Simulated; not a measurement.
# Al2Ru: element swaps in one structure, part 4 of 4

What happens to the structure of Al2Ru under Ru → Si; Al → Si, Ru → Mo? Each swap replaces an element on all its sites; cell and atoms are relaxed again.

DFT r2SCAN, scalar-relativistic, plane waves, PAW.

## 9. Full relaxation (Si2Mo)

input.yaml reads:

```yaml
crystal:
  lattice:
    - [-1.6013114976, 1.6013114976, 3.9114016201]
    - [1.6013114976, -1.6013114976, 3.9114016201]
    - [1.6013114976, 1.6013114976, -3.9114016201]
  atoms:
    - { symbol: Si, position: [0.6646429536, 0.6646429536, 0.0] }
    - { symbol: Si, position: [0.3353570464, 0.3353570464, 0.0] }
    - { symbol: Mo, position: [0.0, 0.0, 0.0] }
basis:
  ecutwfc: 500
kpoints:
  mp_grid: { grid: [18, 18, 18] }
hamiltonian:
  xc: r2scan
scf:
  occupations: { method: gaussian, width: 0.1 }
output:
  forces: true
  stress: true
  eigenvalues: true
  write_density: true
  write_potential: true
  elf: true
  volumetric_format: npy
relax:
  adjacent_minimum: "off"
  f_tol: 0.01
  max_steps: 60
  cell: { stress_tol: 0.1 }
```

The run is started by

```
dft run input.yaml --threads 1 --pin off --max-ram 2560MiB --backend cpu --events-out ev --progress --plain --runs-dir out
```

The program printed:

```text
Warning: RAYON_NUM_THREADS=1 ignored (pool sized by the plan → 1); use --threads N
Engine: dft, aarch64-unknown-linux-gnu
Pseudopotentials: kind: paw
Pseudopotential: Si, paw, valence charge 4, recommended cutoff 500 eV (meta_gga), Si.paw
Pseudopotential: Mo, paw, valence charge 14, recommended cutoff 500 eV (meta_gga), Mo.paw
Functional definition: r2SCAN
  parameter k0 = 0.174
  parameter k1 = 0.065
  parameter a1 = 4.9479
  exchange = r2scan_x(k0 = k0, k1 = k1, a1 = a1)
  correlation = r2scan_c
Crystal: 3 atoms, lattice volume = 40.118 Å³
Basis set: ecut = 500 eV, 1023 PW (Γ), exchange–correlation on 144×144×144 points (64 copies of the dense FFT grid, shifted against one another)
Bands: 15, of which v1, the nominal top of the filled ones, is band 11 counted from 1 (10 counted from 0)
Symmetry: 16 space group operations
Space group: I4/mmm (ITA 139), of the structure as read, at distance tolerance 3.4e-5 Å
k-points: 480 of 5832
Non-local potential: Si, projectors of the file, l = 0: 2, l = 1: 2, l = 2: 2
Non-local potential: Mo, projectors of the file, l = 0: 3, l = 1: 2, l = 2: 2, l = 3: 1
PAW form: soft (Blöchl's): semilocal exchange-correlation on the pseudo side does not see the compensation charge
PAW frozen core: Si, regenerated for the run's functional (the file was generated under x = pbe(κ = 0.804, μ = 0.2195149727645171), c = pbe(β = 0.06672455060314922))
PAW frozen core: Mo, regenerated for the run's functional (the file was generated under x = pbe(κ = 0.804, μ = 0.2195149727645171), c = pbe(β = 0.06672455060314922))
PAW one-centre angular grid: Si, 302 points (default); XC on 160 Gauss nodes
PAW one-centre angular grid: Mo, 590 points (default); XC on 160 Gauss nodes
Initial density: superposition of atomic densities (neutral atoms: chi_scale 0, normalization atom), corrected by the library's trained network
Initial wavefunctions: pseudopotential atomic-orbital guess
Functional: x = r2scan, c = r2scan; τ floored in thin density (d = 2e-4 eV/Å³)
SCF iter   1: F=—  HF=-6247.108506 eV  |F-HF|=—  |Δ(HF+E_count)|=         —  Δρ=7.82e-3  dr2=1.81e-2  dr2_τ=3.53e-2  ethr=1.77e-3  ⟨swp⟩=5.1  Hψ=40045  notcnv=0
preconditioner: auto → Kerker (q_TF=auto, 2.468 Å⁻¹)  [metal: Δε(μ)=0.010 eV  Ē_g=8.259 eV  σ=0.100 eV  W_gap=0.06  n_scr=10 (ndim 8)  ℏωp=21.9 eV  f_vac=0.000  D(μ)=0.21/eV (n_scr^D=0)]
SCF iter   2: F=—  HF=-6247.145367 eV  |F-HF|=—  |Δ(HF+E_count)|=   3.69e-2  Δρ=4.92e-3  dr2=7.33e-3  dr2_τ=1.38e-4  ethr=8.22e-5  ⟨swp⟩=2.0  Hψ=16319  notcnv=0
SCF iter   3: F=—  HF=-6247.144829 eV  |F-HF|=—  |Δ(HF+E_count)|=   5.38e-4  Δρ=7.29e-4  dr2=2.02e-4  dr2_τ=5.76e-5  ethr=3.33e-5  ⟨swp⟩=2.9  Hψ=13361  notcnv=0
SCF iter   4: F=—  HF=-6247.144808 eV  |F-HF|=—  |Δ(HF+E_count)|=   2.08e-5  Δρ=2.24e-4  dr2=1.43e-5  dr2_τ=1.62e-6  ethr=9.20e-7  ⟨swp⟩=2.3  Hψ=11127  notcnv=0
SCF iter   5: F=—  HF=-6247.144816 eV  |F-HF|=—  |Δ(HF+E_count)|=   8.23e-6  Δρ=5.87e-5  dr2=2.06e-6  dr2_τ=1.91e-7  ethr=6.51e-8  ⟨swp⟩=2.0  Hψ=10559  notcnv=0
SCF iter   6: F=—  HF=-6247.144816 eV  |F-HF|=—  |Δ(HF+E_count)|=   1.83e-7  Δρ=2.09e-5  dr2=1.19e-7  dr2_τ=8.52e-9  ethr=9.35e-9  ⟨swp⟩=2.7  Hψ=10847  notcnv=0
SCF iter   7: F=-6247.144817 eV  HF=-6247.144817 eV  |F-HF|=2.65e-8  |Δ(HF+E_count)|=   3.00e-7  Δρ=6.21e-6  dr2=1.06e-8  dr2_τ=3.70e-10  ethr=4.55e-10  ⟨swp⟩=9.0  Hψ=48022  notcnv=0
SCF 1 converged in 7 iterations: F = -6247.144817 eV  dr2 = 1.06e-8
relax step   1: F+E_penalty+E_count = -6247.14481665 eV  Δ(F+E_penalty+E_count) = +0.000e0 eV  max|allowed force component| = 7.330e-3 eV/Å  Δτ_max = 0.0000 Å  P = -0.246 GPa  Ω = 40.118 Å³  (7 SCF iters, dr2 threshold 1.00e-7 eV, accepted)
Crystal: 3 atoms, lattice volume = 40.063 Å³
Initial density: handed on by an earlier stage of this run
Initial wavefunctions: those handed on with the density
iter 1 solved again at ethr=1.87e-8 eV; its pass at ethr=3.10e-3 eV (dr2=4.11e-6 eV) is discarded
SCF iter   1: F=—  HF=-6247.144821 eV  |F-HF|=—  |Δ(HF+E_count)|=         —  Δρ=8.00e-5  dr2=3.77e-6  dr2_τ=3.57e-5  ethr=1.87e-8  ⟨swp⟩=2.0  Hψ=43645  notcnv=0
preconditioner: auto → Kerker (q_TF=auto, 2.469 Å⁻¹)  [metal: Δε(μ)=0.101 eV  Ē_g=8.258 eV  σ=0.100 eV  W_gap=0.44  n_scr=10 (ndim 8)  ℏωp=22.0 eV  f_vac=0.000  D(μ)=0.21/eV (n_scr^D=0)]
SCF iter   2: F=—  HF=-6247.144867 eV  |F-HF|=—  |Δ(HF+E_count)|=   4.59e-5  Δρ=5.86e-5  dr2=1.95e-6  dr2_τ=4.52e-8  ethr=1.71e-8  ⟨swp⟩=2.0  Hψ=12479  notcnv=0
SCF iter   3: F=—  HF=-6247.144867 eV  |F-HF|=—  |Δ(HF+E_count)|=   6.86e-8  Δρ=2.38e-5  dr2=4.41e-7  dr2_τ=5.81e-8  ethr=8.86e-9  ⟨swp⟩=2.0  Hψ=10558  notcnv=0
SCF iter   4: F=-6247.144867 eV  HF=-6247.144867 eV  |F-HF|=5.29e-9  |Δ(HF+E_count)|=   5.39e-8  Δρ=5.95e-6  dr2=1.70e-8  dr2_τ=6.07e-9  ethr=1.26e-9  ⟨swp⟩=8.6  Hψ=41899  notcnv=0
SCF 2 converged in 4 iterations: F = -6247.144867 eV  dr2 = 1.70e-8
relax step   2: F+E_penalty+E_count = -6247.14486720 eV  Δ(F+E_penalty+E_count) = -5.055e-5 eV  max|allowed force component| = 3.929e-3 eV/Å  Δτ_max = 0.0004 Å  P = +0.059 GPa  Ω = 40.063 Å³  energy of the carried Pulay correction = +1.149e-5 eV  (4 SCF iters, dr2 threshold 2.77e-7 eV, accepted)
Initial wavefunctions: pseudopotential atomic-orbital guess (no wavefunctions were taken with the density)
iter 1 solved again at ethr=2.74e-8 eV; its pass at ethr=3.10e-3 eV (dr2=6.04e-6 eV) is discarded
SCF iter   1: F=—  HF=-6247.144855 eV  |F-HF|=—  |Δ(HF+E_count)|=         —  Δρ=6.76e-6  dr2=1.74e-8  dr2_τ=8.20e-9  ethr=2.74e-8  ⟨swp⟩=3.6  Hψ=62008  notcnv=0
preconditioner: auto → Kerker (q_TF=auto, 2.469 Å⁻¹)  [metal: Δε(μ)=0.102 eV  Ē_g=8.257 eV  σ=0.100 eV  W_gap=0.44  n_scr=10 (ndim 8)  ℏωp=22.0 eV  f_vac=0.000  D(μ)=0.21/eV (n_scr^D=0)]
SCF iter   2: F=—  HF=-6247.144855 eV  |F-HF|=—  |Δ(HF+E_count)|=   3.24e-8  Δρ=4.29e-6  dr2=7.74e-9  dr2_τ=2.94e-10  ethr=7.92e-11  ⟨swp⟩=2.0  Hψ=10546  notcnv=0
SCF iter   3: F=-6247.144855 eV  HF=-6247.144855 eV  |F-HF|=9.09e-13  |Δ(HF+E_count)|=  9.95e-10  Δρ=4.93e-7  dr2=7.02e-11  dr2_τ=5.61e-11  ethr=1.00e-12  ⟨swp⟩=5.3  Hψ=39445  notcnv=0
SCF 3 converged in 3 iterations: F = -6247.144855 eV  dr2 = 7.02e-11
relax step   3: F+E_penalty+E_count = -6247.14485543 eV  Δ(F+E_penalty+E_count) = +1.177e-5 eV  max|allowed force component| = 3.910e-3 eV/Å  Δτ_max = 0.0000 Å  P = +0.059 GPa  Ω = 40.063 Å³  stress off target by 7.14e-2 GPa  SCF on the basis re-selected at this cell (its energy is not comparable with the rows above)  (3 SCF iters)
basis re-selected at this cell: Δ(F+E_penalty+E_count) = +1.177e-5 eV, ΔP = -0.000 GPa vs the last step (what re-selecting the basis moved, of the pressure what is left beyond the Pulay correction that the steps carried, after the strain that the cell walked since its last selection, with what the two solves' SCF thresholds leave and, on support functions, any second-order correction that the steps lacked; it is no measure of the basis error at this ecutwfc). This SCF's stress stands 7.14e-2 GPa from its target on what of the cell is left free (relax.cell.stress_tol is 1.00e-1 GPa) and its largest allowed force component is 3.91e-3 eV/Å (relax.f_tol is 1.00e-2 eV/Å): within both
SCF converged after 3 iterations
Free energy (F): -6247.144855 eV
Harris-Foulkes:  -6247.144855 eV  (|F-HF|=9.09e-13)
Internal energy: -6247.143801 eV  (E = F + TS)
E sigma→0 (E₀):  -6247.144328 eV
Entropy (-TS):   -0.001054 eV (-0.351 meV/atom)
Fermi energy:    16.042555 eV
--- Per-component energies (eV) ---
  E_band       = -60.059188
  E_kinetic    = 530.766450
  E_local      = -1142.710004  (includes V_loc(G=0)·N_el)
  E_nonlocal   = 190.136444
  E_hartree    = 426.591437
  E_xc         = -286.088034
  E_vxc        = -363.291790  (∫ρ·V_xc dr)
  E_paw        = -4256.264148  (= ΣΔE_a)
  E_vpaw       = -149.723303  (= ΣTr[D̂ρ^β])
  E_aug_tail   = 0.000015  (compensation charges beyond the density's cutoff)
  E_vtau       = 21.579965  (kinetic-family band-sum trace: ∫τ·v_τ [+ j·A + Jᵃ·Aᵃ] dr)
  E_ewald      = -1709.201890
  E_core_change = -0.374070  (= ΣΔE_core)
  E_smearing   = -0.001054  (= −TS)
  E_closure    = 0.000000  (closes the sum)
  Σ components = -6247.144855   (vs F -6247.144855, Δ=0.00e0)
--- Forces (eV/Å), atoms counted from 1 ---
  atom   1  Si     0.00000000    -0.00000000     0.00391035
  atom   2  Si    -0.00000000    -0.00000000    -0.00391035
  atom   3  Mo     0.00000000     0.00000000     0.00000000
  max |Σ_I F_I| component: 5.55e-17 eV/Å
--- Stress (GPa, compression-positive) ---
        0.053025      -0.000000      -0.000000
       -0.000000       0.053025       0.000000
        0.000000       0.000000       0.071410
  P = ⅓ Tr σ = 0.0592 GPa (0.592 kbar)
--- Band table (eV; the first three rows and the last of 480) ---
  k-point 0: bands = ["-46.5975", "-20.0238", "-19.9350", "-19.9350", "1.8457", "9.2647", "12.5796", "12.9218", "13.2336", "13.2336", "16.3846", "19.4388", "19.5223", "19.7097", "19.7097"]
  k-point 1: bands = ["-46.5963", "-20.0221", "-19.9434", "-19.9420", "1.9476", "9.3546", "12.1382", "12.9443", "12.9714", "13.7054", "15.9913", "19.1689", "19.6093", "19.6434", "19.7661"]
  k-point 2: bands = ["-46.5927", "-20.0172", "-19.9672", "-19.9624", "2.2486", "9.6052", "11.5693", "12.3369", "13.0164", "14.2976", "15.0602", "18.6830", "19.5667", "19.9024", "19.9501"]
  k-point 479: bands = ["-46.5968", "-20.0531", "-19.9370", "-19.9370", "3.8978", "5.3319", "12.3960", "13.7786", "15.4275", "15.4275", "15.4818", "15.4818", "16.5299", "21.2079", "21.8574"]
--- Relaxed structure (2 steps of the walk, 2 accepted, 1 SCFs on fresh bases) ---
  F+E_penalty+E_count = -6247.14485543 eV   max|allowed force component| = 3.910e-3 eV/Å   (the final SCF, on the basis selected at the relaxed cell)
  cell:  # Å, volume = 40.0629 Å³
    - [-1.6007085394412028, 1.6007085394412028, 3.908929687035312]
    - [1.6007085394412028, -1.6007085394412028, 3.908929687035312]
    - [1.6007085394412028, 1.6007085394412028, -3.908929687035312]
  atoms:
    - { symbol: Si, position: [0.6646912701549843, 0.6646912701549843, 2.004533936998688e-35] }
    - { symbol: Si, position: [0.3353087298450157, 0.3353087298450157, 1.25283371062418e-35] }
    - { symbol: Mo, position: [9.239673121385971e-21, 9.239673121385923e-21, -3.257367647622868e-35] }
```

Run time: 2.3 min. Hardware: 1 thread of Arm Neoverse V2, shared host; peak memory 0.82 GiB.

Step by step:

| step | E - E(step 1) (eV/cell) | largest force component (eV/Å) | pressure (GPa) | volume (Å³) |
| --- | --- | --- | --- | --- |
| 1 | 0.0000 | 0.0073 | -0.25 | 40.12 |
| 2 | 0.0000 | 0.0039 | 0.06 | 40.06 |
| 3 | 0.0000 | 0.0039 | 0.06 | 40.06 |

Step 1 is the start. Step 3 repeats the geometry before it on a plane-wave basis chosen anew for that cell, so its energy need not be comparable with the rows above.

Lengths and angles in the start's conventional setting:

|  | before | after | change |
| --- | --- | --- | --- |
| a (Å) | 3.203 | 3.201 | 0.0 % |
| b (Å) | 3.203 | 3.201 | 0.0 % |
| c (Å) | 7.823 | 7.818 | -0.1 % |
| volume (Å³/atom) | 13.37 | 13.35 | -0.1 % |
| shortest distance (Å) | 2.576 | 2.575 | 0.0 % |
| space group (0.01 Å) | I4/mmm | I4/mmm | same |

Forces and stress were held to the start's 16 operations: a distortion of lower symmetry was not tested.

Axes a, b and c in the maps are those of this run's conventional cell (a, b, c = 3.201, 3.201, 7.818 Å).

Density in a lattice plane of the grid's cell (edges 3.20 and 7.82 Å, at 0.000 of the third edge), which holds Si and Mo.

Ten even steps from '0' (0.05 e/Å³) to '9' (6.18 e/Å³):
```
9730000037
2200000002
0000000000
0000000000
0000000000
0000000000
0000000000
0000000000
0000000000
0000000000
0000000000
0000000000
0000000000
0000000000
0000000000
0000000000
0000000000
2200000002
9730000037
9951000159
```
Columns run along the first of these edges and rows up along the second, over one cell in 10 and 20 even steps from the bottom left corner. Atoms in the plane (fractional): Si at (0.00, 0.66), Si at (0.00, 0.34), Mo at (0.00, 0.00).

ELF in the same plane.

Values, 12 rows by 6 columns:
```
0.63 0.47 0.21 0.40 0.21 0.47
0.40 0.41 0.33 0.26 0.33 0.41
0.65 0.65 0.32 0.09 0.32 0.65
0.55 0.30 0.50 0.26 0.50 0.30
0.31 0.60 0.59 0.40 0.59 0.60
0.49 0.50 0.43 0.34 0.43 0.50
0.31 0.60 0.59 0.40 0.59 0.60
0.55 0.30 0.50 0.26 0.50 0.30
0.65 0.65 0.32 0.09 0.32 0.65
0.40 0.41 0.33 0.26 0.33 0.41
0.63 0.47 0.21 0.40 0.21 0.47
0.22 0.69 0.16 0.34 0.16 0.69
```
Columns run along the first of these edges and rows up along the second, over one cell in 6 and 12 even steps from the bottom left corner. Atoms in the plane (fractional): Si at (0.00, 0.66), Si at (0.00, 0.34), Mo at (0.00, 0.00).

Both are smooth fields of the valence electrons: close to the nuclei they are not physical.

Maxima of ELF outside the ion cores: 0.78 on the Si–Mo line, 0.9 Å from Si.

## 10. Side by side

Lengths are those of the vectors of the cell that was run:

| swap | formula | volume (Å³/atom) | a (Å) | b (Å) | c (Å) | gap (eV) | space group | ΔH_f (eV/atom) |
| --- | --- | --- | --- | --- | --- | --- | --- | --- |
| none | Al2Ru | 13.72 | 4.765 | 4.765 | 4.765 | metal | I4/mmm (139) | -0.747 |
| Ru → Si | Al2Si | 15.51 | 4.697 | 4.697 | 4.697 | metal | I4/mmm (139) | 0.227 |
| Al → Si, Ru → Mo | Si2Mo | 13.35 | 4.517 | 4.517 | 4.517 | metal | I4/mmm (139) | -0.471 |

Lengths are those of the computed cell. ΔH_f is taken against the elements in their standard states, computed with the same functional; temperature and zero-point motion are left out.

## 11. Results

What follows sums up all 4 parts.

| quantity | value |
| --- | --- |
| Ru → Si (Al2Si) | 15.51 Å³/atom, gap none (metal), ΔH_f +0.23 eV/atom |
| Al → Si, Ru → Mo (Si2Mo) | 13.35 Å³/atom, gap none (metal), ΔH_f -0.47 eV/atom |

In words: Per atom and against the relaxed parent, Al2Si is the largest of the new crystals (+13.1 %) and Si2Mo the smallest (-2.6 %). All of them are metals at this level. Al2Ru has the lowest formation energy in this structure (-0.75 eV/atom). Al2Si lies above the elements, so it would not form from them in this structure. A negative value alone does not show stability: other structures and competing compounds were not computed.
